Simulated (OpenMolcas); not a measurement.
# Cr²⁺ among point charges: CASSCF and CASPT2 levels and susceptibility, part 2 of 2

Aim: the splitting of the states of Cr²⁺ in the field of 4 point charges, its lowest levels with spin-orbit coupling and its magnetic susceptibility.

OpenMolcas 26.06; ANO-RCC-VDZP, DKH2, active space 4 electrons in 5 orbitals (3d), orbitals: per spin and parity. Surroundings: 4 point charges of -1 e arranged as a tetrahedron (Td), 2.07 Å from the ion.

### Step 7. CASPT2: IPEA 0.25, imaginary shift 0.1 (closed shells correlated: 3s 3p)

a.inp reads:

```
>>> COPY JOB001 $Project.JobIph
&CASPT2
Multistate=5 1 2 3 4 5
NoMult
Frozen=5
IPEA=0.25
Imaginary=0.1
MaxIter=60
WThr=0.0 0.3 0.05
PrWF=0.5
NoMix
>>> COPY JOB002 $Project.JobIph
&CASPT2
Multistate=45 1 2 3 4 5 6 7 8 9 10 11 12 13 14 15 16 17 18 19 20 21 22
23 24 25 26 27 28 29 30 31 32 33 34 35 36 37 38 39 40 41 42 43 44 45
NoMult
Frozen=5
IPEA=0.25
Imaginary=0.1
MaxIter=60
WThr=0.0 0.3 0.05
PrWF=0.5
NoMix
>>> COPY JOB003 $Project.JobIph
&CASPT2
Multistate=50 1 2 3 4 5 6 7 8 9 10 11 12 13 14 15 16 17 18 19 20 21 22
23 24 25 26 27 28 29 30 31 32 33 34 35 36 37 38 39 40 41 42 43 44 45 46
47 48 49 50
NoMult
Frozen=5
IPEA=0.25
Imaginary=0.1
MaxIter=60
WThr=0.0 0.3 0.05
PrWF=0.5
NoMix
```

The log of the run:

```text
Orbital specifications:
      -----------------------

      Symmetry species                           1
                                                 a
      Frozen orbitals                            5
      Inactive orbitals                          4
      Active orbitals                            5
      Secondary orbitals                        20
      Deleted orbitals                           0
      Number of basis functions                 34
Type of calculation                        SS-CASPT2
      Fock operator                              state-specific
      IPEA shift                                 0.25
      Real shift                                 0.00
      Imaginary shift                            0.10
      The input orbitals will be transformed to quasi-canonical
Reference energy:       -1050.9091772860
      E2 (Non-variational):      -0.3019909040
      Shift correction:          -0.0001353201
      E2 (Variational):          -0.3021262241
      Total energy:           -1051.2113035101
      Residual norm:              0.0000003885
      Reference weight:           0.94679
      Contributions to the CASPT2 correlation energy
      Active & Virtual Only:         -0.0438914850
      One Inactive Excited:          -0.1425731018
      Two Inactive Excited:          -0.1155263172
Reference energy:       -1050.9091772860
      E2 (Non-variational):      -0.3019762360
      Shift correction:          -0.0001352698
      E2 (Variational):          -0.3021115058
      Total energy:           -1051.2112887918
      Residual norm:              0.0000002790
      Reference weight:           0.94679
      Contributions to the CASPT2 correlation energy
      Active & Virtual Only:         -0.0438899270
      One Inactive Excited:          -0.1425532582
      Two Inactive Excited:          -0.1155330508
::    CASPT2 Root  1     Total energy:  -1051.21130351
::    CASPT2 Root  2     Total energy:  -1051.21128879
::    CASPT2 Root  3     Total energy:  -1051.21127844
::    CASPT2 Root  4     Total energy:  -1051.20371543
::    CASPT2 Root  5     Total energy:  -1051.20377514
Orbital specifications:
      -----------------------

      Symmetry species                           1
                                                 a
      Frozen orbitals                            5
      Inactive orbitals                          4
      Active orbitals                            5
      Secondary orbitals                        20
      Deleted orbitals                           0
      Number of basis functions                 34
Type of calculation                        SS-CASPT2
      Fock operator                              state-specific
      IPEA shift                                 0.25
      Real shift                                 0.00
      Imaginary shift                            0.10
      The input orbitals will be transformed to quasi-canonical
Reference energy:       -1050.8234663853
      E2 (Non-variational):      -0.3070973436
      Shift correction:          -0.0002385042
      E2 (Variational):          -0.3073358478
      Total energy:           -1051.1308022331
      Residual norm:              0.0000000761
      Reference weight:           0.94427
      Contributions to the CASPT2 correlation energy
      Active & Virtual Only:         -0.0459863964
      One Inactive Excited:          -0.1480336058
      Two Inactive Excited:          -0.1130773414
Reference energy:       -1050.8234663853
      E2 (Non-variational):      -0.3073722999
      Shift correction:          -0.0002317280
      E2 (Variational):          -0.3076040278
      Total energy:           -1051.1310704131
      Residual norm:              0.0000000649
      Reference weight:           0.94414
      Contributions to the CASPT2 correlation energy
      Active & Virtual Only:         -0.0461219721
      One Inactive Excited:          -0.1481300413
      Two Inactive Excited:          -0.1131202865
::    CASPT2 Root  1     Total energy:  -1051.13080223
::    CASPT2 Root  2     Total energy:  -1051.13107041
::    CASPT2 Root  3     Total energy:  -1051.13133135
::    CASPT2 Root  4     Total energy:  -1051.12863260
::    CASPT2 Root  5     Total energy:  -1051.12887448
::    CASPT2 Root  6     Total energy:  -1051.12856494
::    CASPT2 Root  7     Total energy:  -1051.12835451
::    CASPT2 Root  8     Total energy:  -1051.12853686
::    CASPT2 Root  9     Total energy:  -1051.12844490
::    CASPT2 Root 10     Total energy:  -1051.12507170
::    CASPT2 Root 11     Total energy:  -1051.12544440
::    CASPT2 Root 12     Total energy:  -1051.12913994
::    CASPT2 Root 13     Total energy:  -1051.12909303
::    CASPT2 Root 14     Total energy:  -1051.12913450
::    CASPT2 Root 15     Total energy:  -1051.12290479
::    CASPT2 Root 16     Total energy:  -1051.12297334
::    CASPT2 Root 17     Total energy:  -1051.12298953
::    CASPT2 Root 18     Total energy:  -1051.11936231
::    CASPT2 Root 19     Total energy:  -1051.11935562
::    CASPT2 Root 20     Total energy:  -1051.11988820
::    CASPT2 Root 21     Total energy:  -1051.12053444
::    CASPT2 Root 22     Total energy:  -1051.11523954
::    CASPT2 Root 23     Total energy:  -1051.11516098
::    CASPT2 Root 24     Total energy:  -1051.11523548
::    CASPT2 Root 25     Total energy:  -1051.11042887
::    CASPT2 Root 26     Total energy:  -1051.11052428
::    CASPT2 Root 27     Total energy:  -1051.10752213
::    CASPT2 Root 28     Total energy:  -1051.10755713
::    CASPT2 Root 29     Total energy:  -1051.10755275
::    CASPT2 Root 30     Total energy:  -1051.10749921
Orbital specifications:
      -----------------------

      Symmetry species                           1
                                                 a
      Frozen orbitals                            5
      Inactive orbitals                          4
      Active orbitals                            5
      Secondary orbitals                        20
      Deleted orbitals                           0
      Number of basis functions                 34
Type of calculation                        SS-CASPT2
      Fock operator                              state-specific
      IPEA shift                                 0.25
      Real shift                                 0.00
      Imaginary shift                            0.10
      The input orbitals will be transformed to quasi-canonical
Reference energy:       -1050.7845483909
      E2 (Non-variational):      -0.3043959983
      Shift correction:          -0.0001192338
      E2 (Variational):          -0.3045152321
      Total energy:           -1051.0890636230
      Residual norm:              0.0000005704
      Reference weight:           0.94825
      Contributions to the CASPT2 correlation energy
      Active & Virtual Only:         -0.0442904082
      One Inactive Excited:          -0.1477461919
      Two Inactive Excited:          -0.1123593982
Reference energy:       -1050.7813043167
      E2 (Non-variational):      -0.3071418282
      Shift correction:          -0.0001403597
      E2 (Variational):          -0.3072821879
      Total energy:           -1051.0885865045
      Residual norm:              0.0000001406
      Reference weight:           0.94631
      Contributions to the CASPT2 correlation energy
      Active & Virtual Only:         -0.0445033768
      One Inactive Excited:          -0.1513887723
      Two Inactive Excited:          -0.1112496790
::    CASPT2 Root  1     Total energy:  -1051.08906362
::    CASPT2 Root  2     Total energy:  -1051.08858650
::    CASPT2 Root  3     Total energy:  -1051.08922175
::    CASPT2 Root  4     Total energy:  -1051.08889712
::    CASPT2 Root  5     Total energy:  -1051.08848445
::    CASPT2 Root  6     Total energy:  -1051.08877081
::    CASPT2 Root  7     Total energy:  -1051.08859878
::    CASPT2 Root  8     Total energy:  -1051.08754605
::    CASPT2 Root  9     Total energy:  -1051.08714981
::    CASPT2 Root 10     Total energy:  -1051.08568507
::    CASPT2 Root 11     Total energy:  -1051.08475045
::    CASPT2 Root 12     Total energy:  -1051.08491172
::    CASPT2 Root 13     Total energy:  -1051.08471276
::    CASPT2 Root 14     Total energy:  -1051.09189117
::    CASPT2 Root 15     Total energy:  -1051.09077142
::    CASPT2 Root 16     Total energy:  -1051.09118568
::    CASPT2 Root 17     Total energy:  -1051.09046768
::    CASPT2 Root 18     Total energy:  -1051.08670702
::    CASPT2 Root 19     Total energy:  -1051.08713197
::    CASPT2 Root 20     Total energy:  -1051.08329358
::    CASPT2 Root 21     Total energy:  -1051.08332288
::    CASPT2 Root 22     Total energy:  -1051.08337049
::    CASPT2 Root 23     Total energy:  -1051.08218118
::    CASPT2 Root 24     Total energy:  -1051.06151486
::    CASPT2 Root 25     Total energy:  -1051.06159123
::    CASPT2 Root 26     Total energy:  -1051.06136588
::    CASPT2 Root 27     Total energy:  -1051.05329232
::    CASPT2 Root 28     Total energy:  -1051.05288420
::    CASPT2 Root 29     Total energy:  -1051.03831614
::    CASPT2 Root 30     Total energy:  -1051.03565683
```

Time for this run: 7.3 s (1 thread of Arm Neoverse V2, shared host).

SS-CASPT2: lowest energy less the reference's lowest, -0.3021 hartree; reference weights 0.926 to 0.948.

Spin-free states, with their symmetry labels:

```
state  degeneracy  E (cm-1)  free-ion L (%)
  5T2           3         0         D (100)
   5E           2      1656         D (100)
  3T1           3     17607          H (90)
  3T1           3     18034          P (72)
  3T2           3     18129          H (96)
  3T1           3     18182          H (86)
   3E           2     18882          H (99)
  3T2           3     19387          F (85)
  3A2           1     19919         F (100)
  3T1           3     20138          F (66)
  3T2           3     21087          G (88)
   3E           2     22126          G (99)
  3T1           3     22770          G (90)
  3A1           1     22779         G (100)
  1A1           1     26205          G (65)
  1T1           3     26443          G (82)
  3T2           3     26472         D (100)
  1A1           1     26826          I (68)
  1T1           3     26861          I (82)
  1T2           3     26923          I (98)
   1E           2     27202          I (67)
   1E           2     27296          G (67)
   3E           2     27425         D (100)
  1A2           1     27567         I (100)
```

With spin-orbit coupling:

```json
{"E (cm-1)": "0", "Degeneracy": "1", "Label": "A1", "2S+1": "5"}
{"E (cm-1)": "29", "Degeneracy": "3", "Label": "T1", "2S+1": "5"}
{"E (cm-1)": "57", "Degeneracy": "3", "Label": "T2", "2S+1": "5"}
{"E (cm-1)": "220", "Degeneracy": "2", "Label": "E", "2S+1": "5"}
{"E (cm-1)": "240", "Degeneracy": "3", "Label": "T1", "2S+1": "5"}
{"E (cm-1)": "370", "Degeneracy": "3", "Label": "T2", "2S+1": "5"}
{"E (cm-1)": "1850", "Degeneracy": "1", "Label": "A2", "2S+1": "5"}
{"E (cm-1)": "1860", "Degeneracy": "3", "Label": "T2", "2S+1": "5"}
{"E (cm-1)": "1870", "Degeneracy": "2", "Label": "E", "2S+1": "5"}
{"E (cm-1)": "1880", "Degeneracy": "3", "Label": "T1", "2S+1": "5"}
{"E (cm-1)": "1890", "Degeneracy": "1", "Label": "A1", "2S+1": "5"}
{"E (cm-1)": "17430", "Degeneracy": "1", "Label": "A1", "2S+1": "3"}
{"E (cm-1)": "17680", "Degeneracy": "3", "Label": "T1", "2S+1": "3"}
{"E (cm-1)": "17800", "Degeneracy": "1", "Label": "A1", "2S+1": "3"}
{"E (cm-1)": "17820", "Degeneracy": "2", "Label": "E", "2S+1": "3"}
{"E (cm-1)": "17850", "Degeneracy": "3", "Label": "T2", "2S+1": "3"}
{"E (cm-1)": "17960", "Degeneracy": "3", "Label": "T1", "2S+1": "3"}
{"E (cm-1)": "18250", "Degeneracy": "2", "Label": "E", "2S+1": "3"}
{"E (cm-1)": "18250", "Degeneracy": "3", "Label": "T1", "2S+1": "3"}
{"E (cm-1)": "18280", "Degeneracy": "3", "Label": "T2", "2S+1": "3"}
{"E (cm-1)": "18330", "Degeneracy": "2", "Label": "E", "2S+1": "3"}
{"E (cm-1)": "18380", "Degeneracy": "3", "Label": "T2", "2S+1": "3"}
{"E (cm-1)": "18400", "Degeneracy": "3", "Label": "T1", "2S+1": "3"}
{"E (cm-1)": "18430", "Degeneracy": "1", "Label": "A2", "2S+1": "3"}
```

Powder χT (cm³ K/mol): 0.13 at 2 K, 0.32 at 5 K, 0.63 at 10 K, 1.06 at 20 K, 1.49 at 50 K, 1.81 at 100 K, 2.05 at 150 K, 2.24 at 200 K, 2.39 at 250 K, 2.50 at 300 K.

### Step 8. The methods side by side

A. CASSCF
B. SS-CASPT2, IPEA 0.25, imaginary shift 0.1 (closed shells correlated: 3s 3p)

```
method  ground state  first state of that spin (cm-1)  first gap with spin-orbit (cm-1)  χT at 300 K
     A           5T2                          5E 1229                              34.4         2.45
     B           5T2                          5E 1656                              29.1         2.50
```

### Step 9. Results

What follows sums up all 2 parts.

```
                                            quantity                                                                        value
                                              method  SS-CASPT2, IPEA 0.25, imaginary shift 0.1 (closed shells correlated: 3s 3p)
                              spin-free ground state                                              5T2, 3-fold in its orbital part
first state of the same spin within the active space                                                              5E at 1660 cm⁻¹
                                        lowest level                                                                    1-fold A1
                                          next level                                                                    29.1 cm⁻¹
                                         χT at 300 K                                                               2.50 cm³ K/mol
                           effective moment at 300 K                                                                      4.47 μB
```

Cost by method:

```
                                              method  time of its own steps  time with the reference
                                           A. CASSCF                   20 s                     20 s
B. SS-CASPT2, IPEA 0.25, imaginary shift 0.1, +3s 3p                  7.3 s                     27 s
```

Times are of one thread on a shared host.

What this shows: The spin-free ground state (5T2) comes to 100 % from free-ion D terms and keeps the highest spin of the shell. χT at 300 K is 2.50, against 3.01 cm³ K/mol for the spin alone, so spin-orbit coupling lowers it. An active space of the d shell alone favours high spin; real ions in strong fields can be low spin. CASPT2 does not keep the components of a term degenerate, and the means are used. The field of point charges can differ much from that of real complexes. This is an electrostatic model: the charges have no orbitals.
